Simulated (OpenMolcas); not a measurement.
# Ni²⁺ among point charges: CASSCF and CASPT2 levels and susceptibility, part 2 of 2

Aim: the splitting of the states of Ni²⁺ in the field of 2 point charges, its lowest levels with spin-orbit coupling and its magnetic susceptibility.

OpenMolcas 26.06; ANO-RCC-VTZP, DKH2, active space 8 electrons in 5 orbitals (3d), orbitals: per spin and parity. Surroundings: 2 point charges of -1.5 e arranged as a linear pair (D∞h), 1.72 Å from the ion. Earlier steps stand in the parts before.

## Step 6: CASPT2: IPEA 0.25, imaginary shift 0.1 (closed shells correlated: 3s 3p)

The input, a.inp:

```
>>> COPY JOB001 $Project.JobIph
&CASPT2
Multistate=10 1 2 3 4 5 6 7 8 9 10
NoMult
Frozen=2 3
IPEA=0.25
Imaginary=0.1
MaxIter=60
WThr=0.0 0.3 0.05
PrWF=0.5
NoMix
>>> COPY JOB002 $Project.JobIph
&CASPT2
Multistate=15 1 2 3 4 5 6 7 8 9 10 11 12 13 14 15
NoMult
Frozen=2 3
IPEA=0.25
Imaginary=0.1
MaxIter=60
WThr=0.0 0.3 0.05
PrWF=0.5
NoMix
```

What it wrote:

```text
Orbital specifications:
      -----------------------

      Symmetry species                           1   2
                                                ag  au
      Frozen orbitals                            2   3
      Inactive orbitals                          1   3
      Active orbitals                            5   0
      Secondary orbitals                        22  23
      Deleted orbitals                           0   0
      Number of basis functions                 30  29
Type of calculation                        SS-CASPT2
      Fock operator                              state-specific
      IPEA shift                                 0.25
      Real shift                                 0.00
      Imaginary shift                            0.10
      The input orbitals will be transformed to quasi-canonical
Reference energy:       -1520.0981591330
      E2 (Non-variational):      -0.6406963400
      Shift correction:          -0.0001827692
      E2 (Variational):          -0.6408791092
      Total energy:           -1520.7390382422
      Residual norm:              0.0000009521
      Reference weight:           0.92942
      Contributions to the CASPT2 correlation energy
      Active & Virtual Only:         -0.2780915600
      One Inactive Excited:          -0.2744452305
      Two Inactive Excited:          -0.0881595496
Reference energy:       -1520.0981591330
      E2 (Non-variational):      -0.6406996699
      Shift correction:          -0.0001827713
      E2 (Variational):          -0.6408824411
      Total energy:           -1520.7390415741
      Residual norm:              0.0000009521
      Reference weight:           0.92942
      Contributions to the CASPT2 correlation energy
      Active & Virtual Only:         -0.2780915668
      One Inactive Excited:          -0.2744452272
      Two Inactive Excited:          -0.0881628759
::    CASPT2 Root  1     Total energy:  -1520.73903824
::    CASPT2 Root  2     Total energy:  -1520.73904157
::    CASPT2 Root  3     Total energy:  -1520.73788997
::    CASPT2 Root  4     Total energy:  -1520.71799092
::    CASPT2 Root  5     Total energy:  -1520.71799093
::    CASPT2 Root  6     Total energy:  -1520.71006762
::    CASPT2 Root  7     Total energy:  -1520.71007132
::    CASPT2 Root  8     Total energy:  -1520.66058699
::    CASPT2 Root  9     Total energy:  -1520.66058701
::    CASPT2 Root 10     Total energy:  -1520.60352804
Orbital specifications:
      -----------------------

      Symmetry species                           1   2
                                                ag  au
      Frozen orbitals                            2   3
      Inactive orbitals                          1   3
      Active orbitals                            5   0
      Secondary orbitals                        22  23
      Deleted orbitals                           0   0
      Number of basis functions                 30  29
Type of calculation                        SS-CASPT2
      Fock operator                              state-specific
      IPEA shift                                 0.25
      Real shift                                 0.00
      Imaginary shift                            0.10
      The input orbitals will be transformed to quasi-canonical
Reference energy:       -1520.0280862209
      E2 (Non-variational):      -0.6409230021
      Shift correction:          -0.0001208756
      E2 (Variational):          -0.6410438777
      Total energy:           -1520.6691300987
      Residual norm:              0.0000005004
      Reference weight:           0.93336
      Contributions to the CASPT2 correlation energy
      Active & Virtual Only:         -0.2782031267
      One Inactive Excited:          -0.2714913710
      Two Inactive Excited:          -0.0912285043
Reference energy:       -1520.0221333061
      E2 (Non-variational):      -0.6583855898
      Shift correction:          -0.0001731949
      E2 (Variational):          -0.6585587847
      Total energy:           -1520.6806920908
      Residual norm:              0.0000003974
      Reference weight:           0.92629
      Contributions to the CASPT2 correlation energy
      Active & Virtual Only:         -0.2875688498
      One Inactive Excited:          -0.2760579934
      Two Inactive Excited:          -0.0947587466
::    CASPT2 Root  1     Total energy:  -1520.66913010
::    CASPT2 Root  2     Total energy:  -1520.68069209
::    CASPT2 Root  3     Total energy:  -1520.68070992
::    CASPT2 Root  4     Total energy:  -1520.67066173
::    CASPT2 Root  5     Total energy:  -1520.67066173
::    CASPT2 Root  6     Total energy:  -1520.64148754
::    CASPT2 Root  7     Total energy:  -1520.63946654
::    CASPT2 Root  8     Total energy:  -1520.63946654
::    CASPT2 Root  9     Total energy:  -1520.63461585
::    CASPT2 Root 10     Total energy:  -1520.63461584
::    CASPT2 Root 11     Total energy:  -1520.61054733
::    CASPT2 Root 12     Total energy:  -1520.61054736
::    CASPT2 Root 13     Total energy:  -1520.56853544
::    CASPT2 Root 14     Total energy:  -1520.56864486
::    CASPT2 Root 15     Total energy:  -1520.47844973
```

Time for this run: 2.7 s (1 thread, shared host).

SS-CASPT2: lowest energy less the reference's lowest, -0.6409 hartree; reference weights 0.922 to 0.933.

States without spin-orbit coupling:

| state | degeneracy | E (cm-1) | free-ion L (%) |
| --- | --- | --- | --- |
| 3Pi | 2 | 0 | F (92) |
| 3Sigma | 1 | 252 | F (96) |
| 3Delta | 2 | 4620 | F (100) |
| 3Phi | 2 | 6358 | F (100) |
| 1Delta | 2 | 12804 | D (95) |
| 1Pi | 2 | 15007 | D (56) |
| 1Sigma | 1 | 15343 | D (52) |
| 3Pi | 2 | 17218 | P (92) |
| 1Sigma | 1 | 21410 | G (54) |
| 1Pi | 2 | 21854 | G (56) |
| 1Delta | 2 | 22918 | G (95) |
| 1Phi | 2 | 28201 | G (100) |
| 3Sigma | 1 | 29741 | P (96) |
| 1Gamma | 2 | 37409 | G (100) |
| 1Sigma | 1 | 57193 | S (96) |

With spin-orbit coupling:

```csv
E (cm-1),Degeneracy,2S+1,g
0,1,3,
110,2,3,0.00 0.00 2.77
390,2,3,0.00 0.00 5.96
1180,1,3,
1700,2,3,0.00 0.00 3.19
2180,1,3,
4670,2,3,0.00 0.00 7.90
5430,2,3,0.00 0.00 3.97
6160,2,3,0.00 0.00 0.04
6210,2,3,0.00 0.00 10.00
7340,2,3,0.00 0.00 6.10
8150,2,3,0.00 0.00 2.12
13690,2,1,0.00 0.00 4.02
15780,2,1,0.00 0.00 2.00
16190,1,1,
17890,2,3,0.00 0.00 5.93
18110,2,3,0.00 0.00 2.00
18330,1,3,
18390,1,3,
22320,1,1,
22800,2,1,0.00 0.00 2.00
23810,2,1,0.00 0.00 4.01
29070,2,1,0.00 0.00 6.00
30620,1,3,
```

Powder χT (cm³ K/mol): 0.09 at 2 K, 0.23 at 5 K, 0.46 at 10 K, 0.91 at 20 K, 2.05 at 50 K, 2.81 at 100 K, 3.04 at 150 K, 3.14 at 200 K, 3.19 at 250 K, 3.21 at 300 K.

## Step 7: The methods side by side

A. CASSCF
B. SS-CASPT2, IPEA 0.25, imaginary shift 0.1 (closed shells correlated: 3s 3p)

| method | ground state | first state of that spin (cm-1) | first gap with spin-orbit (cm-1) | χT at 300 K |
| --- | --- | --- | --- | --- |
| A | 3Pi | 3Sigma 95.96 | 110.2 | 3.30 |
| B | 3Pi | 3Sigma 252.4 | 109.4 | 3.21 |

## Step 8: What came out

The summary covers parts 1 to 2.

| quantity | value |
| --- | --- |
| method | SS-CASPT2, IPEA 0.25, imaginary shift 0.1 (closed shells correlated: 3s 3p) |
| spin-free ground state | 3Pi, 2-fold in its orbital part |
| first state of the same spin within the active space | 3Sigma at 252 cm⁻¹ |
| lowest level | 1-fold |
| next level | 109.4 cm⁻¹ |
| χT at 300 K | 3.21 cm³ K/mol |
| effective moment at 300 K | 5.07 μB |

Cost by method:

| method | time of its own steps | time with the reference |
| --- | --- | --- |
| A. CASSCF | 4.7 s | 4.7 s |
| B. SS-CASPT2, IPEA 0.25, imaginary shift 0.1, +3s 3p | 2.7 s | 7.4 s |

Times are of one thread on a shared host.

The spin-free ground state (3Pi) comes to 92 % from free-ion F terms and keeps the highest spin of the shell. χT at 300 K is 3.21, against 1.00 cm³ K/mol for the spin alone, so orbital moment adds to it. CASPT2 does not keep the components of a term degenerate, and the means are used. The field of point charges can differ much from that of real complexes. This is an electrostatic model: the charges have no orbitals.

Cost: of two timed runs behind this, the shorter needed 2.7 s of wall time and the longer 4.7 s, on one thread (processor not recorded).
